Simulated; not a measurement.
YbSe:

```xyz
2
Lattice="0.0000 2.7232 2.7232 2.7232 0.0000 2.7232 2.7232 2.7232 0.0000" Properties=species:S:1:pos:R:3 pbc="T T T"
Yb    0.0000    0.0000    0.0000
Se    2.7232    2.7232    2.7232
```

The cell isn't the ideal one: volume scaled by 0.8.

* Program: an electronic-structure code
* Task: relaxation of cell and atoms
* Functional: PBE
* Dispersion: D3(BJ)
* Potentials or basis: all-electron LAPW, relativistic spinors
* Basis error allowed: 0.001 eV/atom
* k mesh: 6 × 6 × 6
* Occupations: gaussian, width 0.1 eV
* Spin: non-collinear spin, ferromagnetic start, spin-orbit coupling
* Starting moments: [[0.0, 0.0, 1.0], [0.0, 0.0, 0.0]] μB
* Hubbard terms: Yb f U = 4.0 eV

At the start: volume 20.20 Å³/atom.

**Question.** How do energy, volume and symmetry change on relaxing?

**Answer.** Over 5 steps the energy falls by 190.8 meV/atom and the volume is 24.77 Å³/atom (+22.6 %); space group Fm-3m (No. 225, to 0.05 Å); moment 0.00 μB per cell.

Step by step:
```
step  energy change (eV)  largest force (eV/Å)  volume (Å³)
   1              0.0000                0.0000        40.39
   2             -0.3520                0.0000        46.59
   3             -0.3794                0.0000        48.67
   4             -0.3816                0.0000        49.53
   5             -0.3816                0.0000        49.53
```

Final structure:
```xyz
2
Lattice="0.0000 2.9149 2.9149 2.9149 0.0000 2.9149 2.9149 2.9149 0.0000" Properties=species:S:1:pos:R:3 pbc="T T T"
Yb    0.0000    0.0000    0.0000
Se    2.9149    2.9149    2.9149
```

Caveat: the k mesh is thin for a metal, which can move the energy by tens of meV per atom; the magnetic state may not be the lowest; an open f shell can end in a state above the lowest; the volume moved by over 15 %; U is the effective U less J, on atomic orbitals that reach past the spheres; pairwise dispersion overbinds metals, which lowers pressure and volume; the starting moments weren't kept.

Time and hardware: the PBE+D3(BJ)+U cell relaxation with spin-orbit coupling behind this (2 atoms in its input) took 7.4 min of wall time on 2 threads of Arm Neoverse V1, with a peak memory of 0.93 GiB. The command was `dft run input.yaml --threads 2 --pin off --max-ram 6144MiB --backend cpu --events-out ev --progress --plain --runs-dir out`. The host was shared, and the program was a development build.
